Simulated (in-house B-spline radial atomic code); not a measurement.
# Am⁵⁺: binding energies from hole states

Wanted: ΔSCF binding energies of Am⁵⁺.

The numbers are computed with in-house B-spline radial atomic code version 1 (Dirac-Hartree-Fock, average of configuration, Fermi nucleus, basis-set limit), except any that are marked as measured or tabulated.

## (1) What is computed

| Quantity | Value |
| --- | --- |
| element | americium (Z = 95) |
| charge | +5 |
| electrons | 90 |
| configuration | [Rn] 5f4 |
| Hamiltonian | Dirac-Coulomb |
| nucleus | Fermi, rms radius 5.905 fm |

The outer shells:

[Rn] 5f4
```
[Rn] core
5f [↑ ][↑ ][↑ ][↑ ][  ][  ][  ]
```

The boxes draw the filling by Hund's rule, which heavy ions in jj coupling don't follow; these runs average over all states of the configuration.

The run's settings:

```ini
Z = 95
electrons = 90.0
configuration = [Rn] 5f4
hamiltonian = dirac
method = hf
spin_polarised = False
nucleus = fermi
rms_radius = 5.9048
mass_number = 243
atomic_mass = 243.061379889
speed_of_light = 137.035999084
```

From the earlier run of the reference: total energy -30477.341563 hartree. Levels, eight at most:

```tsv
orbital	occupation	energy (eV)	<r> (bohr)
5p3/2	4	-308.10	0.7266
5d3/2	4	-196.14	0.8039
5d5/2	6	-185.40	0.8301
6s1/2	2	-118.80	1.350
6p1/2	2	-93.220	1.461
6p3/2	4	-79.088	1.641
5f5/2	1.71429	-69.410	1.118
5f7/2	2.28571	-68.044	1.139
```

## (2) The 5f hole

Changes to the settings of step 1:

```diff
@@ -1,4 +1,4 @@
 Z = 95
-electrons = 90.0
-configuration = [Rn] 5f4
+electrons = 89.0
+configuration = 1s2 2s2 2p6 3s2 3p6 3d10 4s2 4p6 4d10 4f14 5s2 5p6 5d10 5f3 6s2 6p6
 hamiltonian = dirac
```

The program writes no log. Results of the run, from its result record (rounded, main fields):

```text
{
  "status": "converged",
  "iterations": 10,
  "energy [hartree]": {"total": -30474.8914741, "kinetic": 37913.3362404, "nuclear": -78946.6897652, "coulomb": 11048.5134149, "exact_exchange": -490.051364246},
  "breit [hartree]": {"gaunt": 47.29278, "retardation": -4.969713, "frequency_dependence": -1.176318},
  "qed [hartree]": {"self_energy": 39.00632, "uehling": -10.21712, "wichmann_kroll": 0.5640435},
  "total_with_corrections [hartree]": -30404.3529814,
  "orbitals [hartree, bohr; first row names the columns]": [
    ["name", "occ", "eps", "<r>"],
    ["1s1/2", 2.0, -4630.0722, 0.013016],
    ["2s1/2", 2.0, -885.0764, 0.053774],
    ["2p1/2", 2.0, -853.60157, 0.043396],
    ["2p3/2", 4.0, -688.26862, 0.054005],
    ["3s1/2", 2.0, -231.28215, 0.14008],
    ["3p1/2", 2.0, -216.95548, 0.13147],
    ["3p3/2", 4.0, -178.16416, 0.15043],
    ["3d3/2", 4.0, -155.75464, 0.12967],
    ["3d5/2", 6.0, -148.08656, 0.13522],
    ["4s1/2", 2.0, -64.044571, 0.30357],
    ["4p1/2", 2.0, -57.475402, 0.30151],
    ["4p3/2", 4.0, -47.067414, 0.33736],
    ["4d3/2", 4.0, -36.621361, 0.33305],
    ["4d5/2", 6.0, -34.715306, 0.34379],
    ["4f5/2", 6.0, -20.940273, 0.33059],
    ["4f7/2", 8.0, -20.436763, 0.33581],
    ["5s1/2", 2.0, -17.322177, 0.62867],
    ["5p1/2", 2.0, -14.60585, 0.65109],
    ["5p3/2", 4.0, -12.038455, 0.72466],
    ["5d3/2", 4.0, -7.9008096, 0.79968],
    ["5d5/2", 6.0, -7.5024926, 0.82525],
    ["5f5/2", 1.2857, -3.2119375, 1.0829],
    ["5f7/2", 1.7143, -3.1586786, 1.1006],
    ["6s1/2", 2.0, -4.9762575, 1.3272],
    ["6p1/2", 2.0, -4.0079408, 1.4288],
    ["6p3/2", 4.0, -3.455293, 1.5945]
  ],
  "sum_r [bohr^k]": {"-1": 831.2116, "1": 42.31309, "2": 40.1433},
  "energy_minus_base [hartree]": 2.45008875,
  "energy_minus_base_with_corrections [hartree]": 2.45634634
}
```

It took 1.1 s on 1 thread, shared host.

energy_minus_base is the energy less that of the reference run.

Radial density 4πr²n(r) and radial functions P(r) = rR(r):

```tsv
r (bohr)	4πr²n	5f7/2	6p3/2
0.00148	43.99	0.0000	0.0031
0.00228	70.67	0.0000	0.0068
0.00352	104.6	0.0000	0.0144
0.00543	136.6	0.0000	0.0295
0.00838	150.1	0.0001	0.0573
0.0129	138.3	0.0004	0.1020
0.0199	133.5	0.0018	0.1576
0.0308	170.6	0.0079	0.1857
0.0474	179.1	0.0306	0.1069
0.0732	150.4	0.1012	-0.1143
0.113	181.5	0.2628	-0.2534
0.174	121.6	0.4787	0.0419
0.269	132.7	0.4887	0.3585
0.414	72.78	-0.0114	-0.1453
0.639	42.42	-0.7735	-0.5044
0.986	21.56	-1.0366	0.3812
1.52	9.519	-0.6565	0.9631
2.35	1.367	-0.2001	0.4697
3.62	0.01793	-0.0219	0.0597
5.58	6.272e-06	-0.0005	0.0012
```

On the record's full grid the radial density has clear maxima near r = 0.0084, 0.038, 0.11, 0.27 bohr.

X-ray form factor of the spherical density:

```tsv
sinθ/λ (1/Å)	f (electrons)
0	89.000
0.1	86.185
0.2	79.199
0.3	70.946
0.4	63.440
0.6	51.970
0.8	43.505
1	36.949
1.4	27.553
1.8	21.021
2.5	14.868
4	9.383
6	5.387
```

## (3) The 6s hole

The run's settings:

```ini
Z = 95
electrons = 89.0
configuration = 1s2 2s2 2p6 3s2 3p6 3d10 4s2 4p6 4d10 4f14 5s2 5p6 5d10 5f4 6s1 6p6
hamiltonian = dirac
method = hf
spin_polarised = False
nucleus = fermi
rms_radius = 5.9048
mass_number = 243
atomic_mass = 243.061379889
speed_of_light = 137.035999084
```

Results of the run:

```text
{
  "status": "converged",
  "iterations": 10,
  "energy [hartree]": {"total": -30473.0107637, "kinetic": 37908.7692745, "nuclear": -78947.0901922, "coulomb": 11054.7287097, "exact_exchange": -489.418555687},
  "breit [hartree]": {"gaunt": 47.28171, "retardation": -4.968381, "frequency_dependence": -1.176351},
  "qed [hartree]": {"self_energy": 38.99613, "uehling": -10.21448, "wichmann_kroll": 0.5639062},
  "total_with_corrections [hartree]": -30402.4897315,
  "orbitals [hartree, bohr; first row names the columns]": [
    ["name", "occ", "eps", "<r>"],
    ["1s1/2", 2.0, -4630.0304, 0.013016],
    ["2s1/2", 2.0, -885.00247, 0.053774],
    ["2p1/2", 2.0, -853.53665, 0.043395],
    ["2p3/2", 4.0, -688.19741, 0.054004],
    ["3s1/2", 2.0, -231.184, 0.14008],
    ["3p1/2", 2.0, -216.86287, 0.13146],
    ["3p3/2", 4.0, -178.07017, 0.15043],
    ["3d3/2", 4.0, -155.66432, 0.12967],
    ["3d5/2", 6.0, -147.99538, 0.13522],
    ["4s1/2", 2.0, -63.946779, 0.30362],
    ["4p1/2", 2.0, -57.383694, 0.30153],
    ["4p3/2", 4.0, -46.976539, 0.33737],
    ["4d3/2", 4.0, -36.532605, 0.33306],
    ["4d5/2", 6.0, -34.626615, 0.34381],
    ["4f5/2", 6.0, -20.853616, 0.33061],
    ["4f7/2", 8.0, -20.350146, 0.33584],
    ["5s1/2", 2.0, -17.225123, 0.6302],
    ["5p1/2", 2.0, -14.526276, 0.65172],
    ["5p3/2", 4.0, -11.964629, 0.72513],
    ["5d3/2", 4.0, -7.8468798, 0.80124],
    ["5d5/2", 6.0, -7.4498563, 0.82692],
    ["5f5/2", 1.7143, -3.1630737, 1.092],
    ["5f7/2", 2.2857, -3.1103977, 1.1103],
    ["6s1/2", 1.0, -4.9686697, 1.331],
    ["6p1/2", 2.0, -3.9311072, 1.4398],
    ["6p3/2", 4.0, -3.3942752, 1.6103]
  ],
  "sum_r [bohr^k]": {"-1": 831.2158, "1": 42.22866, "2": 40.02102},
  "energy_minus_base [hartree]": 4.33079915,
  "energy_minus_base_with_corrections [hartree]": 4.31959629
}
```

Run time: 1.1 s. Hardware: 1 thread, shared host.

## (4) The 6p1/2 hole

In configurations, a minus sign after the shell means j = l − 1/2 and a plus sign j = l + 1/2; the count of electrons follows.

The run's settings:

```ini
Z = 95
electrons = 89.0
configuration = 1s2 2s2 2p6 3s2 3p6 3d10 4s2 4p6 4d10 4f14 5s2 5p6 5d10 5f4 6s2 6p-1 6p+4
hamiltonian = dirac
method = hf
spin_polarised = False
nucleus = fermi
rms_radius = 5.9048
mass_number = 243
atomic_mass = 243.061379889
speed_of_light = 137.035999084
```

Results of the run:

```text
{
  "status": "converged",
  "iterations": 10,
  "energy [hartree]": {"total": -30473.9470253, "kinetic": 37910.1561997, "nuclear": -78952.5772278, "coulomb": 11058.1325625, "exact_exchange": -489.658559717},
  "breit [hartree]": {"gaunt": 47.27857, "retardation": -4.968125, "frequency_dependence": -1.176488},
  "qed [hartree]": {"self_energy": 39.00413, "uehling": -10.21657, "wichmann_kroll": 0.5640086},
  "total_with_corrections [hartree]": -30403.4229955,
  "orbitals [hartree, bohr; first row names the columns]": [
    ["name", "occ", "eps", "<r>"],
    ["1s1/2", 2.0, -4629.9956, 0.013016],
    ["2s1/2", 2.0, -884.9662, 0.053774],
    ["2p1/2", 2.0, -853.49357, 0.043395],
    ["2p3/2", 4.0, -688.15851, 0.054004],
    ["3s1/2", 2.0, -231.14744, 0.14008],
    ["3p1/2", 2.0, -216.81838, 0.13147],
    ["3p3/2", 4.0, -178.03035, 0.15043],
    ["3d3/2", 4.0, -155.62283, 0.12967],
    ["3d5/2", 6.0, -147.95476, 0.13522],
    ["4s1/2", 2.0, -63.9118, 0.30358],
    ["4p1/2", 2.0, -57.337182, 0.30157],
    ["4p3/2", 4.0, -46.93728, 0.33737],
    ["4d3/2", 4.0, -36.490177, 0.33306],
    ["4d5/2", 6.0, -34.586289, 0.34382],
    ["4f5/2", 6.0, -20.811782, 0.33061],
    ["4f7/2", 8.0, -20.309337, 0.33584],
    ["5s1/2", 2.0, -17.198114, 0.62938],
    ["5p1/2", 2.0, -14.475789, 0.65304],
    ["5p3/2", 4.0, -11.931732, 0.72585],
    ["5d3/2", 4.0, -7.8055498, 0.80085],
    ["5d5/2", 6.0, -7.4181628, 0.82819],
    ["5f5/2", 1.7143, -3.1247321, 1.0942],
    ["5f7/2", 2.2857, -3.0854947, 1.1152],
    ["6s1/2", 2.0, -4.8704724, 1.3346],
    ["6p1/2", 1.0, -3.9863646, 1.4359],
    ["6p3/2", 4.0, -3.4104558, 1.607]
  ],
  "sum_r [bohr^k]": {"-1": 831.2736, "1": 42.13521, "2": 39.70866},
  "energy_minus_base [hartree]": 3.39453751,
  "energy_minus_base_with_corrections [hartree]": 3.38633228
}
```

Wall time 1.1 s (1 thread, shared host).

## (5) The 6p3/2 hole

The run's settings:

```ini
Z = 95
electrons = 89.0
configuration = 1s2 2s2 2p6 3s2 3p6 3d10 4s2 4p6 4d10 4f14 5s2 5p6 5d10 5f4 6s2 6p-2 6p+3
hamiltonian = dirac
method = hf
spin_polarised = False
nucleus = fermi
rms_radius = 5.9048
mass_number = 243
atomic_mass = 243.061379889
speed_of_light = 137.035999084
```

Results of the run:

```text
{
  "status": "converged",
  "iterations": 10,
  "energy [hartree]": {"total": -30474.4565948, "kinetic": 37912.225183, "nuclear": -78959.0678918, "coulomb": 11062.1589848, "exact_exchange": -489.772870758},
  "breit [hartree]": {"gaunt": 47.28346, "retardation": -4.968138, "frequency_dependence": -1.175486},
  "qed [hartree]": {"self_energy": 39.00441, "uehling": -10.217, "wichmann_kroll": 0.5640355},
  "total_with_corrections [hartree]": -30403.9268043,
  "orbitals [hartree, bohr; first row names the columns]": [
    ["name", "occ", "eps", "<r>"],
    ["1s1/2", 2.0, -4629.9356, 0.013016],
    ["2s1/2", 2.0, -884.91653, 0.053774],
    ["2p1/2", 2.0, -853.44776, 0.043395],
    ["2p3/2", 4.0, -688.10742, 0.054004],
    ["3s1/2", 2.0, -231.09974, 0.14008],
    ["3p1/2", 2.0, -216.77566, 0.13146],
    ["3p3/2", 4.0, -177.98102, 0.15043],
    ["3d3/2", 4.0, -155.57629, 0.12967],
    ["3d5/2", 6.0, -147.90689, 0.13522],
    ["4s1/2", 2.0, -63.864091, 0.30359],
    ["4p1/2", 2.0, -57.297126, 0.30153],
    ["4p3/2", 4.0, -46.887433, 0.33741],
    ["4d3/2", 4.0, -36.445269, 0.33308],
    ["4d5/2", 6.0, -34.538483, 0.34382],
    ["4f5/2", 6.0, -20.765963, 0.33062],
    ["4f7/2", 8.0, -20.262097, 0.33585],
    ["5s1/2", 2.0, -17.150523, 0.62951],
    ["5p1/2", 2.0, -14.44443, 0.65207],
    ["5p3/2", 4.0, -11.879906, 0.72734],
    ["5d3/2", 4.0, -7.7698979, 0.80282],
    ["5d5/2", 6.0, -7.3717965, 0.82828],
    ["5f5/2", 1.7143, -3.0986388, 1.101],
    ["5f7/2", 2.2857, -3.0423663, 1.1183],
    ["6s1/2", 2.0, -4.8523093, 1.3344],
    ["6p1/2", 2.0, -3.928237, 1.4411],
    ["6p3/2", 3.0, -3.3986409, 1.6092]
  ],
  "sum_r [bohr^k]": {"-1": 831.3419, "1": 42.01221, "2": 39.27395},
  "energy_minus_base [hartree]": 2.88496803,
  "energy_minus_base_with_corrections [hartree]": 2.8825234
}
```

Wall time 1.1 s (1 thread, shared host).

## (6) Binding energies

| hole | ΔSCF (eV) | with Breit, QED, recoil (eV) | −ε of the parent (eV) | −ε less ΔSCF (eV) |
| --- | --- | --- | --- | --- |
| 5f | 66.670 | 66.841 | - | - |
| 6s | 117.85 | 117.54 | 118.80 | 0.95 |
| 6p1/2 | 92.370 | 92.147 | 93.220 | 0.85 |
| 6p3/2 | 78.504 | 78.437 | 79.088 | 0.58 |

**Reading.** Relaxation of the remaining electrons brings each binding energy under −ε, by 1.0 eV for 6s and 0.58 eV for 6p3/2. A dash stands where an open shell is averaged over j, so that no single parent level belongs to the hole. Values are for the free ion, measured from the vacuum level.
